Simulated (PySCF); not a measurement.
**CH6AlOSi (SMILES [CH3][Al][O][SiH3]): UB3LYP/cc-pVDZ**

What is the vertical ionisation energy of CH6AlOSi at UB3LYP/cc-pVDZ? The job is set up through a Python script.

The results are computed with PySCF 2.14.0.

### Step 1. The molecule

CH6AlOSi: 10 atoms, total charge 0, spin state doublet. As SMILES, `[CH3][Al][O][SiH3]`. Geometry: relaxed at PBE0-D4/def2-TZVP. This is one conformer, not always the lowest.

Bond lengths: C1–Al2 1.967 Å, Al2–O3 1.696 Å, O3–Si4 1.625 Å, C1–H5 1.095 Å, C1–H6 1.095 Å, C1–H7 1.091 Å, Si4–H8 1.489 Å, Si4–H9 1.487 Å, Si4–H10 1.488 Å. Some angles: C1–Al2–O3 116.4°, Al2–O3–Si4 163.5°, Al2–C1–H5 108.9°, Al2–C1–H6 109.0°, Al2–C1–H7 113.2°, O3–Si4–H8 111.1°, O3–Si4–H9 110.0°, O3–Si4–H10 110.0°, H5–C1–H6 107.8°, H5–C1–H7 108.9°.

### Step 2. A single-point energy at UB3LYP/cc-pVDZ

job.py reads:

```python
from pyscf import gto, dft

mol = gto.M(
    atom='''
C    0.243800   1.981800  -1.341400
Al   1.086500   0.300600  -0.766100
O    0.194200  -0.660700   0.309100
Si  -0.287900  -1.859400   1.294000
H   -0.701000   1.751800  -1.844500
H    0.014800   2.586100  -0.457700
H    0.869800   2.566000  -2.016900
H    0.686800  -2.984600   1.283800
H   -1.611000  -2.377800   0.854700
H   -0.413000  -1.355000   2.687900
''',
    basis='cc-pvdz',
    max_memory=1860,
    spin=1,
    verbose=3,
)

myscf = dft.UKS(mol, xc='b3lyp')
myscf.grids.level = 6
myscf.conv_tol = 1e-10
myscf.kernel()
if not myscf.converged:
    myscf = myscf.newton().run(myscf.mo_coeff, myscf.mo_occ)

e_tot = myscf.e_tot
print(f'total energy: {e_tot:.8f} hartree')
```

Run with:

```
$ OMP_NUM_THREADS=1 python job.py
```

The program printed:

```text
converged SCF energy = -648.945853461621  <S^2> = 0.75236691  2S+1 = 2.0023655
total energy: -648.94585346 hartree
```

Wall time 74 s (1 thread of Arm Neoverse V1, shared host); peak memory 0.51 GiB.

### Step 3. The singlet cation at the same level

start.xyz reads:

```xyz
10

C      0.243800     1.981800    -1.341400
Al     1.086500     0.300600    -0.766100
O      0.194200    -0.660700     0.309100
Si    -0.287900    -1.859400     1.294000
H     -0.701000     1.751800    -1.844500
H      0.014800     2.586100    -0.457700
H      0.869800     2.566000    -2.016900
H      0.686800    -2.984600     1.283800
H     -1.611000    -2.377800     0.854700
H     -0.413000    -1.355000     2.687900
```

job.py reads:

```python
from pyscf import gto, dft

mol = gto.M(
    atom='start.xyz',
    verbose=4,
    spin=0,
    basis='cc-pvdz',
    max_memory=1860,
    charge=1,
)

mf = dft.RKS(mol, xc='b3lyp')
mf.grids.level = 6
mf.conv_tol = 1e-10
mf.kernel()
if not mf.converged:
    mf = mf.newton().run(mf.mo_coeff, mf.mo_occ)

etot = mf.e_tot
print('E = %.10f Eh' % etot)
```

Run with:

```
$ OMP_NUM_THREADS=1 python job.py
```

The program printed:

```text
PySCF version 2.14.0

[INPUT] num. atoms = 10
[INPUT] num. electrons = 46
[INPUT] charge = 1
[INPUT] spin (= nelec alpha-beta = 2S) = 0
[INPUT] symmetry False subgroup None
[INPUT] Mole.unit = angstrom
[INPUT] Symbol           X                Y                Z      unit          X                Y                Z       unit  Magmom
[INPUT]  1 C      0.243800000000   1.981800000000  -1.341400000000 AA    0.460715229169   3.745059233663  -2.534878623492 Bohr   0.0
[INPUT]  2 Al     1.086500000000   0.300600000000  -0.766100000000 AA    2.053187434340   0.568051673044  -1.447719184029 Bohr   0.0
[INPUT]  3 O      0.194200000000  -0.660700000000   0.309100000000 AA    0.366984813391  -1.248542050500   0.584114345103 Bohr   0.0
[INPUT]  4 Si    -0.287900000000  -1.859400000000   1.294000000000 AA   -0.544052151262  -3.513756756016   2.445305605187 Bohr   0.0
[INPUT]  5 H     -0.701000000000   1.751800000000  -1.844500000000 AA   -1.324698013320   3.310422225013  -3.485599836760 Bohr   0.0
[INPUT]  6 H      0.014800000000   2.586100000000  -0.457700000000 AA    0.027967946644   4.887020730738  -0.864927647213 Bohr   0.0
[INPUT]  7 H      0.869800000000   2.566000000000  -2.016900000000 AA    1.643683783147   4.849037235634  -3.811388620635 Bohr   0.0
[INPUT]  8 H      0.686800000000  -2.984600000000   1.283800000000 AA    1.297863902351  -5.640076591377   2.426030398717 Bohr   0.0
[INPUT]  9 H     -1.611000000000  -2.377800000000   0.854700000000 AA   -3.044348786674  -4.493390778991   1.615148918666 Bohr   0.0
[INPUT] 10 H     -0.413000000000  -1.355000000000   2.687900000000 AA   -0.780456889445  -2.560578898786   5.079394850218 Bohr   0.0

nuclear repulsion = 190.782871599812
number of shells = 38
number of NR pGTOs = 176
number of NR cGTOs = 94
basis = cc-pvdz
ecp = {}

******** <class 'pyscf.dft.rks.RKS'> ********
method = RKS
initial guess = minao
damping factor = 0
level_shift factor = 0
DIIS = <class 'pyscf.scf.diis.CDIIS'>
diis_start_cycle = 1
diis_space = 8
diis_damp = 0
SCF conv_tol = 1e-10
SCF conv_tol_grad = None
SCF max_cycles = 50
direct_scf = True
direct_scf_tol = 1e-13
XC library pyscf.dft.libxc version 7.0.0
    S. Lehtola, C. Steigemann, M. J.T. Oliveira, and M. A.L. Marques.,  SoftwareX 7, 1–5 (2018)
XC functionals = b3lyp
    P. J. Stephens, F. J. Devlin, C. F. Chabalowski, and M. J. Frisch.,  J. Phys. Chem. 98, 11623 (1994)
radial grids:
    Treutler-Ahlrichs [JCP 102, 346 (1995); DOI:10.1063/1.469408] (M4) radial grids

becke partition: Becke, JCP 88, 2547 (1988); DOI:10.1063/1.454033
pruning grids: <function nwchem_prune>
grids dens level: 6
symmetrized grids: False
atomic radii adjust function: <function treutler_atomic_radii_adjust>
small_rho_cutoff = 0
Set gradient conv threshold to 1e-05
Initial guess from minao.
tot grids = 459872
init E= -648.983072292445
  HOMO = -0.358522606219291  LUMO = -0.164404987765699  gap/eV = 5.28221
cycle= 1 E= -648.488413693509  delta_E= 0.495  |g|= 0.886  |ddm|= 2.53
  HOMO = -0.372987646305096  LUMO = -0.314704777909402  gap/eV = 1.58596
cycle= 2 E= -646.724839662652  delta_E= 1.76  |g|= 2.67  |ddm|= 2.25
  HOMO = -0.493953907264179  LUMO = -0.344942690221722  gap/eV = 4.05480
cycle= 3 E= -648.633186001438  delta_E= -1.91  |g|= 0.34  |ddm|= 1.86
  HOMO = -0.460465847285447  LUMO = -0.354542305619255  gap/eV = 2.88233
cycle= 4 E= -648.656724273352  delta_E= -0.0235  |g|= 0.235  |ddm|= 0.505
  HOMO = -0.457615990188148  LUMO = -0.353957743486576  gap/eV = 2.82068
cycle= 5 E= -648.672498183415  delta_E= -0.0158  |g|= 0.0378  |ddm|= 0.199
  HOMO = -0.462833177333232  LUMO = -0.352709492345953  gap/eV = 2.99662
cycle= 6 E= -648.672948061468  delta_E= -0.00045  |g|= 0.00967  |ddm|= 0.039
  HOMO = -0.463113249931085  LUMO = -0.352007119275689  gap/eV = 3.02335
cycle= 7 E= -648.672968924311  delta_E= -2.09e-05  |g|= 0.00162  |ddm|= 0.00719
  HOMO = -0.463288725751652  LUMO = -0.35176729849211  gap/eV = 3.03465
cycle= 8 E= -648.672969608467  delta_E= -6.84e-07  |g|= 0.000364  |ddm|= 0.00159
  HOMO = -0.463283277935451  LUMO = -0.35180310105036  gap/eV = 3.03353
cycle= 9 E= -648.67296964287  delta_E= -3.44e-08  |g|= 3.28e-05  |ddm|= 0.000332
  HOMO = -0.463282743991927  LUMO = -0.351796246695694  gap/eV = 3.03370
cycle= 10 E= -648.672969643304  delta_E= -4.34e-10  |g|= 8.59e-06  |ddm|= 5.29e-05
  HOMO = -0.463283443619977  LUMO = -0.351797288016252  gap/eV = 3.03369
cycle= 11 E= -648.672969643332  delta_E= -2.8e-11  |g|= 1.85e-06  |ddm|= 1e-05
  HOMO = -0.463283030517881  LUMO = -0.351797278652088  gap/eV = 3.03368
Extra cycle  E= -648.672969643326  delta_E= 5.68e-12  |g|= 3.64e-06  |ddm|= 4.18e-06
converged SCF energy = -648.672969643326
E = -648.6729696433 Eh
```

Wall time 39 s (1 thread of Arm Neoverse V1, shared host); peak memory 0.48 GiB.

### Step 4. Outcome

At UB3LYP/cc-pVDZ:

| quantity | value |
| --- | --- |
| doublet CH6AlOSi: total energy | -648.94585 Eh |
| doublet CH6AlOSi: dipole moment | 1.07 D |
| doublet CH6AlOSi: HOMO energy (highest over α and β) | -5.13 eV |
| doublet CH6AlOSi: LUMO energy (lowest over α and β) | -2.41 eV |
| doublet CH6AlOSi: ⟨S²⟩ | 0.752 |
| singlet cation: total energy | -648.67297 Eh |
| singlet cation: HOMO energy | -12.61 eV |
| singlet cation: LUMO energy | -9.57 eV |
| singlet cation: HOMO–LUMO gap | 3.03 eV |
| vertical ionisation energy (to the singlet cation) | 7.426 eV |

The vertical ionisation energy comes to 7.43 eV (716 kJ/mol). Only the singlet of the ionised species was computed; a triplet could lie lower.
